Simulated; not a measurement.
# InGa3N4: normal modes and further scans, part 2 of 2

The task, for InGa3N4: compute the harmonic modes and freeze in mode 4 at growing amplitude.

DFT PBEsol, scalar-relativistic, plane waves, PAW.

## 8. Variant: symmetry.detect false, occupations.method cold, occupations.width 0.005, dr2_threshold 1.0e-06

input.yaml

```yaml
crystal:
  lattice:
    - [3.2639862976, 0.0, 0.0]
    - [-1.6319931488, 2.8266950513, 0.0]
    - [0.0, 0.0, 10.7134442895]
  atoms:
    - { symbol: In, position: [0.030754405, 0.022513787, 0.9978595314] }
    - { symbol: Ga, position: [0.6667677907, 0.3334073613, 0.2593647527] }
    - { symbol: Ga, position: [0.6416143913, 0.3149937949, 0.7380161631] }
    - { symbol: Ga, position: [-0.0219714062, -0.0160841856, 0.4985515034] }
    - { symbol: "N", position: [0.6943498905, 0.3535988597, 0.0798371275] }
    - { symbol: "N", position: [0.6449510744, 0.3174364165, 0.5561001565] }
    - { symbol: "N", position: [-0.0017366473, -0.0012713141, 0.3167078635] }
    - { symbol: "N", position: [-0.0227629891, -0.0166636645, 0.7953639019] }
  symmetry: { detect: false }
basis:
  ecutwfc: 420
kpoints:
  mp_grid: { grid: [12, 12, 4] }
hamiltonian:
  xc: pbesol
scf:
  occupations: { method: cold, width: 0.005 }
  convergence: { dr2_threshold: 1.0e-06 }
output:
  forces: true
  eigenvalues: true
  stress: true
```

Launch:

```bash
> dft run input.yaml --threads 2 --pin off --max-ram 5120MiB --backend cpu --events-out ev --progress --plain --runs-dir out
```

Standard output, shortened:

```text
Warning: scf.convergence.dr2_threshold = 1e-6 eV is looser than this run's default, which is 1e-7 eV or tighter. The error in the forces grows as the threshold's square root, so leave the key out unless less accurate forces are enough
Warning: output.stress: scf.convergence.dr2_threshold = 1e-6 eV is looser than the 8e-10 eV advised for a printed stress (1e-10 eV for each atom of the cell: 8). What an SCF threshold leaves in a stress goes as its square root, and in the free energy as the threshold itself, and one [...]
Warning: RAYON_NUM_THREADS=2 ignored (pool sized by the plan → 2); use --threads N
[...]
Pseudopotentials: kind: paw
Pseudopotential: In, paw, valence charge 13, recommended cutoff 420 eV (normal), In.paw
Pseudopotential: Ga, paw, valence charge 13, recommended cutoff 420 eV (normal), Ga.paw
Pseudopotential: N, paw, valence charge 5, recommended cutoff 420 eV (normal), N.paw
Functional definition: PBEsol
[...]
Crystal: 8 atoms, lattice volume = 98.845 Å³
Basis set: ecut = 420 eV, 1955 PW (Γ), exchange–correlation on 48×48×144 points (8 copies of the dense FFT grid, shifted against one another)
[...]
Free energy (F): -18271.936705 eV
[...]
E sigma→0 (E₀):  -18271.936705 eV
Fermi energy:    10.260378 eV
Step filling:    the computed levels leave a gap of 0.6693 eV = 133.9 smearing widths at the electron count; against every level under it full and every level over it empty, smearing changes F+E_penalty+E_count by +0.00e0 meV and its σ→0 estimate by +0.00e0 meV
[...]
--- Forces (eV/Å), atoms counted from 1 ---
  atom   1  In    -0.16152622    -0.15697809    -0.04273359
  atom   2  Ga     0.00572081     0.00031348    -0.01101349
  atom   3  Ga     0.08488139     0.07651981    -0.00032788
  atom   4  Ga     0.06626406     0.06753159     0.00050757
  atom   5  N     -0.01499861    -0.01747081     0.01724021
  atom   6  N      0.01395888     0.01329400    -0.00577250
  atom   7  N     -0.00457940     0.00080037     0.00513099
  atom   8  N      0.01027933     0.01598923     0.03700327
[...]
--- Stress (GPa, compression-positive) ---
        0.039696       0.030940       0.368226
        0.030940      -0.121564       0.376855
        0.368226       0.376854      -0.119089
  P = ⅓ Tr σ = -0.0670 GPa (-0.670 kbar)
--- Band table (eV; the first three rows and the last of 292) ---
[...]
```

It took 68 s on 2 threads of Arm Neoverse V1, shared host; peak memory 1.1 GiB.

| run | ending | energy change | pressure (GPa) | gap (eV) | force (eV/Å) | cycles | time |
| --- | --- | --- | --- | --- | --- | --- | --- |
| step 7 | converged | 0 | -0.1 | 0.67 | 0.23 | 7 | 69 s |
| variant | converged | 0.0 meV/atom (σ→0) | -0.1 | 0.67 | 0.23 | 7 | 68 s |

The changed input (use of symmetry, smearing and convergence setting) leaves the energy the same to the digits printed.

## 9. Point x = -0.060 Å

input.yaml

```yaml
crystal:
  lattice:
    - [3.2639862976, 0.0, 0.0]
    - [-1.6319931488, 2.8266950513, 0.0]
    - [0.0, 0.0, 10.7134442895]
  atoms:
    - { symbol: In, position: [-0.0205029367, -0.0150091913, 0.9978595314] }
    - { symbol: Ga, position: [0.6665992506, 0.3332839814, 0.2593647527] }
    - { symbol: Ga, position: [0.6833681836, 0.3455596923, 0.7380161631] }
    - { symbol: Ga, position: [0.0146476041, 0.0107227904, 0.4985515034] }
    - { symbol: "N", position: [0.6482111841, 0.3198229824, 0.0798371275] }
    - { symbol: "N", position: [0.6811437282, 0.3439312779, 0.5561001565] }
    - { symbol: "N", position: [0.0011577649, 0.0008475427, 0.3167078635] }
    - { symbol: "N", position: [0.0151753261, 0.0111091097, 0.7953639019] }
basis:
  ecutwfc: 420
kpoints:
  mp_grid: { grid: [12, 12, 4] }
hamiltonian:
  xc: pbesol
scf:
  occupations: { method: gaussian, width: 0.05 }
output:
  forces: true
  stress: true
  eigenvalues: true
```

Launch:

```bash
> dft run input.yaml --threads 2 --pin off --max-ram 5120MiB --backend cpu --events-out ev --progress --plain --runs-dir out
```

Standard output, shortened:

```text
Warning: RAYON_NUM_THREADS=2 ignored (pool sized by the plan → 2); use --threads N
[...]
[... 5 set-up lines as earlier in the session ...]
[...]
Crystal: 8 atoms, lattice volume = 98.845 Å³
Basis set: ecut = 420 eV, 1955 PW (Γ), exchange–correlation on 48×48×144 points (8 copies of the dense FFT grid, shifted against one another)
Bands: 44, of which v1, the nominal top of the filled ones, is band 36 counted from 1 (35 counted from 0)
[... 2 set-up lines as earlier in the session ...]
k-points: 292 of 576 (time reversal used)
[...]
SCF iter   7: F=-18271.947561 eV  HF=-18271.947561 eV  |F-HF|=3.10e-8  |Δ(HF+E_count)|=   6.10e-8  Δρ=7.21e-6  dr2=6.12e-8  ethr=1.39e-10  ⟨swp⟩=8.5  Hψ=60545  notcnv=0
[...]
SCF converged after 7 iterations
Free energy (F): -18271.947561 eV
[...]
E sigma→0 (E₀):  -18271.947561 eV
Fermi energy:    10.254476 eV
[...]
--- Forces (eV/Å), atoms counted from 1 ---
  atom   1  In     0.10216940     0.10416142    -0.01945995
  atom   2  Ga     0.00234655    -0.00005726    -0.00575020
  atom   3  Ga    -0.04740658    -0.05113191    -0.00011212
  atom   4  Ga    -0.04558034    -0.04501680    -0.00000868
  atom   5  N      0.01260397     0.01153408     0.00860978
  atom   6  N     -0.00859800    -0.00889290    -0.00275772
  atom   7  N     -0.00296297    -0.00057318     0.00289183
  atom   8  N     -0.01257143    -0.01002349     0.01661443
[...]
--- Stress (GPa, compression-positive) ---
       -0.069948      -0.076106      -0.256372
       -0.076106       0.038193      -0.252505
       -0.256372      -0.252505      -0.053570
  P = ⅓ Tr σ = -0.0284 GPa (-0.284 kbar)
--- Band table (eV; the first three rows and the last of 292) ---
[...]
```

It took 68 s on 2 threads of Arm Neoverse V1, shared host; peak memory 1 GiB.

## 10. Changing settings: xc revpbe, occupations.method tetrahedron_uncorrected, width left out

Changes to input.yaml since step 9:

```diff
@@ -19,8 +19,8 @@
 hamiltonian:
-  xc: pbesol
+  xc: revpbe
 scf:
-  occupations: { method: gaussian, width: 0.05 }
+  occupations: { method: tetrahedron_uncorrected }
 output:
   forces: true
+  eigenvalues: true
   stress: true
-  eigenvalues: true
```

Launch:

```bash
> dft run input.yaml --threads 2 --pin off --max-ram 5120MiB --backend cpu --events-out ev --progress --plain --runs-dir out
```

Standard output, shortened:

```text
Warning: RAYON_NUM_THREADS=2 ignored (pool sized by the plan → 2); use --threads N
[...]
[... 4 set-up lines as earlier in the session ...]
Functional definition: revPBE
[...]
Crystal: 8 atoms, lattice volume = 98.845 Å³
Basis set: ecut = 420 eV, 1955 PW (Γ), exchange–correlation on 48×48×144 points (8 copies of the dense FFT grid, shifted against one another)
Bands: 44, of which v1, the nominal top of the filled ones, is band 36 counted from 1 (35 counted from 0)
[... 2 set-up lines as earlier in the session ...]
k-points: 292 of 576 (time reversal used)
[...]
SCF iter   7: F=-18506.945757 eV  HF=-18506.945757 eV  |F-HF|=3.45e-8  |Δ(HF+E_count)|=   9.77e-7  Δρ=9.53e-6  dr2=9.75e-8  ethr=1.39e-10  ⟨swp⟩=5.6  Hψ=61135  notcnv=0
[...]
SCF converged after 7 iterations
Free energy (F): -18506.945757 eV
[...]
E sigma→0 (E₀):  -18506.945757 eV
Fermi energy:    10.160449 eV
[...]
--- Forces (eV/Å), atoms counted from 1 ---
  atom   1  In     0.09724024     0.09947238    -0.12027162
  atom   2  Ga     0.00771353     0.00524552     0.03968132
  atom   3  Ga    -0.04897106    -0.05283873     0.02764299
  atom   4  Ga    -0.04310554    -0.04251382     0.03010245
  atom   5  N      0.00773466     0.00647935     0.05370994
  atom   6  N     -0.00915347    -0.00948077    -0.03126636
  atom   7  N     -0.00723844    -0.00475028    -0.02844198
  atom   8  N     -0.00422576    -0.00161902     0.02889836
[...]
--- Stress (GPa, compression-positive) ---
        8.553844      -0.080123      -0.264209
       -0.080123       8.672482      -0.259927
       -0.264209      -0.259927       8.691142
  P = ⅓ Tr σ = 8.6392 GPa (86.392 kbar)
--- Band table (eV; the first three rows and the last of 292) ---
[...]
```

Wall time 66 s (2 threads of Arm Neoverse V1, shared host); peak memory 1 GiB.

| run | ending | energy change | pressure (GPa) | gap (eV) | force (eV/Å) | cycles | time |
| --- | --- | --- | --- | --- | --- | --- | --- |
| step 9 | converged | - | 0.0 | 0.68 | 0.15 | 7 | 68 s |
| variant | converged | not comparable | 8.6 | 0.76 | 0.18 | 7 | 66 s |

After a change of functional the difference of the totals has no physical meaning; the pressure goes from 0.0 to 8.6 GPa, the gap on the mesh goes from 0.68 to 0.76 eV and the largest force goes from 0.15 to 0.18 eV/Å. The smearing changed too.

## 11. At x = 0.030 Å

input.yaml

```yaml
crystal:
  lattice:
    - [3.2639862976, 0.0, 0.0]
    - [-1.6319931488, 2.8266950513, 0.0]
    - [0.0, 0.0, 10.7134442895]
  atoms:
    - { symbol: In, position: [0.0102514683, 0.0075045957, 0.9978595314] }
    - { symbol: Ga, position: [0.6667003747, 0.3333580093, 0.2593647527] }
    - { symbol: Ga, position: [0.6583159082, 0.3272201539, 0.7380161631] }
    - { symbol: Ga, position: [-0.0073238021, -0.0053613952, 0.4985515034] }
    - { symbol: "N", position: [0.675894408, 0.3400885088, 0.0798371275] }
    - { symbol: "N", position: [0.6594281359, 0.328034361, 0.5561001565] }
    - { symbol: "N", position: [-0.0005788824, -0.0004237714, 0.3167078635] }
    - { symbol: "N", position: [-0.007587663, -0.0055545548, 0.7953639019] }
basis:
  ecutwfc: 420
kpoints:
  mp_grid: { grid: [12, 12, 4] }
hamiltonian:
  xc: pbesol
scf:
  occupations: { method: gaussian, width: 0.05 }
output:
  forces: true
  stress: true
  eigenvalues: true
  write_density: true
  write_potential: true
  elf: true
  volumetric_format: npy
```

Launch:

```bash
> dft run input.yaml --threads 2 --pin off --max-ram 5120MiB --backend cpu --events-out ev --progress --plain --runs-dir out
```

Standard output:

```text
Warning: RAYON_NUM_THREADS=2 ignored (pool sized by the plan → 2); use --threads N
[... 8 set-up lines as earlier in the session ...]
Crystal: 8 atoms, lattice volume = 98.845 Å³
Basis set: ecut = 420 eV, 1955 PW (Γ), exchange–correlation on 48×48×144 points (8 copies of the dense FFT grid, shifted against one another)
Bands: 44, of which v1, the nominal top of the filled ones, is band 36 counted from 1 (35 counted from 0)
[... 2 set-up lines as earlier in the session ...]
k-points: 292 of 576 (time reversal used)
[... 13 set-up lines as earlier in the session ...]
SCF iter   1: F=—  HF=-18272.002590 eV  |F-HF|=—  |Δ(HF+E_count)|=         —  Δρ=1.31e-2  dr2=1.74e-1  ethr=1.77e-3  ⟨swp⟩=6.4  Hψ=48886  notcnv=0  defer=15
preconditioner: auto → Resta (q_TF=auto, 2.588 Å⁻¹)  ε∞=4.9  [insulator: Δε(μ)=0.569 eV  Ē_g=15.954 eV  σ=0.050 eV  W_gap=1.00  n_scr=38 (ndim 8)  ℏωp=31.7 eV  f_vac=0.009  D(μ)=0.00/eV (n_scr^D=0)  ε∞_Penn≈4.9]
SCF iter   2: F=—  HF=-18271.961110 eV  |F-HF|=—  |Δ(HF+E_count)|=   4.15e-2  Δρ=4.89e-3  dr2=2.87e-2  ethr=2.42e-4  ⟨swp⟩=2.1  Hψ=17021  notcnv=0  defer=1026
SCF iter   3: F=—  HF=-18271.954165 eV  |F-HF|=—  |Δ(HF+E_count)|=   6.94e-3  Δρ=1.01e-3  dr2=8.62e-4  ethr=3.98e-5  ⟨swp⟩=2.0  Hψ=16622  notcnv=0  defer=1026
SCF iter   4: F=—  HF=-18271.953998 eV  |F-HF|=—  |Δ(HF+E_count)|=   1.66e-4  Δρ=4.34e-4  dr2=2.46e-4  ethr=1.20e-6  ⟨swp⟩=2.0  Hψ=18715  notcnv=0  defer=1026
SCF iter   5: F=—  HF=-18271.953940 eV  |F-HF|=—  |Δ(HF+E_count)|=   5.83e-5  Δρ=1.07e-4  dr2=1.84e-5  ethr=3.42e-7  ⟨swp⟩=2.0  Hψ=20952  notcnv=0  defer=1026
SCF iter   6: F=—  HF=-18271.953953 eV  |F-HF|=—  |Δ(HF+E_count)|=   1.26e-5  Δρ=3.45e-5  dr2=1.34e-6  ethr=2.56e-8  ⟨swp⟩=2.0  Hψ=15709  notcnv=0  defer=1026
SCF iter   7: F=-18271.953953 eV  HF=-18271.953953 eV  |F-HF|=1.90e-8  |Δ(HF+E_count)|=   8.94e-8  Δρ=6.42e-6  dr2=4.39e-8  ethr=1.39e-10  ⟨swp⟩=12.5  Hψ=98983  notcnv=0
SCF 1 converged in 7 iterations: F = -18271.953953 eV  dr2 = 4.39e-8
SCF converged after 7 iterations
Free energy (F): -18271.953953 eV
Harris-Foulkes:  -18271.953953 eV  (|F-HF|=1.90e-8)
Internal energy: -18271.953953 eV  (E = F + TS)
E sigma→0 (E₀):  -18271.953953 eV
Fermi energy:    10.253986 eV
--- Per-component energies (eV) ---
  E_band       = -22.170071
  E_kinetic    = 1113.124461
  E_local      = -7222.672524  (includes V_loc(G=0)·N_el)
  E_nonlocal   = 1843.192248
  E_hartree    = 3229.638318
  E_xc         = -654.578944
  E_vxc        = -575.762289  (∫ρ·V_xc dr)
  E_paw        = -10438.157232  (= ΣΔE_a)
  E_vpaw       = -1639.326710  (= ΣTr[D̂ρ^β])
  E_aug_tail   = 0.000226  (compensation charges beyond the density's cutoff)
  E_ewald      = -6145.437737
  E_core_change = 2.937231  (= ΣΔE_core)
  E_smearing   = -0.000000  (= −TS)
  E_closure    = 0.000000  (closes the sum)
  Σ components = -18271.953953   (vs F -18271.953953, Δ=0.00e0)
--- Forces (eV/Å), atoms counted from 1 ---
  atom   1  In    -0.05242306    -0.05192948    -0.00492179
  atom   2  Ga     0.00058166    -0.00001950    -0.00243317
  atom   3  Ga     0.02652886     0.02559611    -0.00033390
  atom   4  Ga     0.02236641     0.02250733    -0.00037032
  atom   5  N     -0.00546870    -0.00573188     0.00322534
  atom   6  N      0.00452955     0.00445570    -0.00087674
  atom   7  N     -0.00029928     0.00029791     0.00141362
  atom   8  N      0.00418502     0.00482354     0.00433434
  max |Σ_I F_I| component: 3.74e-5 eV/Å
--- Stress (GPa, compression-positive) ---
        0.026091       0.021657       0.125663
        0.021657      -0.028226       0.126634
        0.125663       0.126634      -0.012714
  P = ⅓ Tr σ = -0.0049 GPa (-0.049 kbar)
--- Band table (eV; the first three rows and the last of 292) ---
  k-point 0: bands = ["-6.0710", "-5.6417", "-5.5107", "-5.3103", "-4.0470", "-4.0456", "-3.9382", "-3.9373", "-3.9333", "-3.7991", "-3.7986", "-3.7885", "-3.7859", "-3.6670", "-3.6666", "-3.6545", "-3.6536", "-3.5171", "-3.5092", "-3.5064", "-3.4113", "-3.1730", "-3.1698", "-2.1118", "2.7268", "5.6411", "5.8469", "8.4204", "8.4267", "8.8789", "8.8803", "9.1745", "9.1811", "9.4659", "9.9026", "9.9149", "10.5924", "13.0042", "13.2608", "13.4140", "16.6413", "18.0830", "18.4715", "18.8800"]
  k-point 1: bands = ["-6.0486", "-5.6989", "-5.4854", "-5.3068", "-4.0471", "-4.0456", "-3.9382", "-3.9373", "-3.9223", "-3.8007", "-3.7998", "-3.7865", "-3.7843", "-3.6970", "-3.6668", "-3.6664", "-3.6553", "-3.6540", "-3.5090", "-3.5063", "-3.1735", "-3.1699", "-3.1125", "-2.2718", "2.9996", "4.6688", "6.8443", "8.4361", "8.4422", "8.8233", "8.8271", "8.8888", "9.2207", "9.2285", "9.8931", "9.9058", "11.0914", "12.6897", "13.2183", "13.5547", "16.7130", "18.2469", "18.4770", "18.8764"]
  k-point 2: bands = ["-6.0206", "-5.7520", "-5.4698", "-5.3033", "-4.0471", "-4.0457", "-3.9383", "-3.9373", "-3.9034", "-3.8019", "-3.8010", "-3.7849", "-3.7842", "-3.7828", "-3.6667", "-3.6664", "-3.6561", "-3.6545", "-3.5089", "-3.5061", "-3.1732", "-3.1698", "-2.7817", "-2.5631", "3.6649", "3.7565", "7.8341", "7.9850", "8.4548", "8.4605", "8.7779", "8.7798", "9.2593", "9.2678", "9.8832", "9.8964", "11.6184", "12.2641", "13.2107", "13.6209", "16.7847", "18.3421", "18.7623", "18.8675"]
  k-point 291: bands = ["-5.5099", "-5.3727", "-5.3001", "-5.1716", "-3.9797", "-3.9373", "-3.9056", "-3.8211", "-3.7982", "-3.7773", "-3.7485", "-3.7022", "-3.6798", "-3.6257", "-3.5980", "-3.5091", "-3.4790", "-3.3825", "-3.3427", "-3.0431", "-2.4238", "-2.0978", "-1.9619", "-1.2672", "2.9171", "3.1831", "3.8092", "4.3438", "6.3390", "6.4489", "6.9068", "7.3083", "7.8650", "7.9933", "8.2054", "8.7805", "13.2107", "13.4224", "14.1201", "14.6074", "16.0428", "16.5904", "16.9604", "17.6854"]
```

Run time: 87 s. Hardware: 2 threads of Arm Neoverse V1, shared host; peak memory 1 GiB.

Density in a lattice plane of the grid's cell (edges 3.26 and 10.71 Å, at 0.008 of the third edge), which holds In and Ga and N.

Ten even steps from '0' (0.06 e/Å³) to '9' (49.77 e/Å³):
```
00000000
00000000
00000000
00000000
00000000
00000000
00000000
00000000
00000000
91000001
00000000
00000000
00000000
00000000
00000000
00000000
00000000
00000000
00000000
21000001
```
Columns run along the first of these edges and rows up along the second, over one cell in 8 and 20 even steps from the bottom left corner. Atoms in the plane (fractional): In at (0.01, 1.00), Ga at (0.99, 0.50), N at (1.00, 0.32), N at (0.99, 0.80).

ELF in the same plane.

Ten even steps from '0' (0.00) to '9' (0.82):
```
01321122
32210123
99721279
08932497
89722279
65322235
00123210
11356531
12378732
40246420
12211121
76410146
69831389
28932398
99622259
22112112
00134310
22267632
12247522
00224220
```
Columns run along the first of these edges and rows up along the second, over one cell in 8 and 20 even steps from the bottom left corner. Atoms in the plane (fractional): In at (0.01, 1.00), Ga at (0.99, 0.50), N at (1.00, 0.32), N at (0.99, 0.80).

Both are smooth fields of the valence electrons: close to the nuclei they are not physical.

Maxima of ELF outside the ion cores: 0.85 on the N–Ga line, 0.7 Å from N; 0.85 in the shell around N, 0.6 Å from N; 0.83 on the N–In line, 0.7 Å from N.

## 12. All points together

Collected from the runs (energy zero: the undisturbed cell):

| x (Å) | ΔE (meV/cell) | force along the mode (eV/Å) | pressure (GPa) | gap on the mesh (eV) |
| --- | --- | --- | --- | --- |
| -0.120 | 34.2 | 0.573 | -0.1 | 0.68 |
| -0.060 | 8.5 | 0.285 | 0.0 | 0.68 |
| 0.000 | 0.0 | 0.000 | 0.0 | 0.68 |
| 0.030 | 2.1 | -0.143 | 0.0 | 0.68 |
| 0.090 | 19.4 | -0.434 | -0.1 | 0.67 |

## 13. What came out

The summary covers parts 1 to 2.

```
                                                                                                                        quantity                                                                                            value
                                                                                                                           modes                                                                            24 from 0 to 706 cm⁻¹
                                                                            harmonic wavenumber of the mode (freezing in a mode)                                                                                          76 cm⁻¹
                                                         the same from the force at an amplitude of 0.030 Å (freezing in a mode)                                                                                          76 cm⁻¹
                   step 3, run with occupations.method cold, occupations.width 0.025, eigensolver.kind davidson (against step 2)                                                                                     0.0 meV/atom
step 8, run with symmetry.detect false, occupations.method cold, occupations.width 0.005, dr2_threshold 1.0e-06 (against step 7)                                                                                     0.0 meV/atom
                        step 10, run with xc revpbe, occupations.method tetrahedron_uncorrected, width left out (against step 9)  converged; the pressure goes from 0.0 to 8.6 GPa; the gap on the mesh goes from 0.68 to 0.76 eV
```

**Reading.** Normal modes: the cell is stable against its own zone-centre modes, which says nothing of other wave vectors. Freezing in a mode: the force at the smallest amplitude gives 76 cm⁻¹ against 76 cm⁻¹ from the phonon run, so the curve is close to a parabola there. The undisturbed cell stays the lowest of the sampled points. The gap on the mesh stays between 0.67 and 0.68 eV.

Spin-orbit coupling is left out, though the cell holds In; it can move the gap.
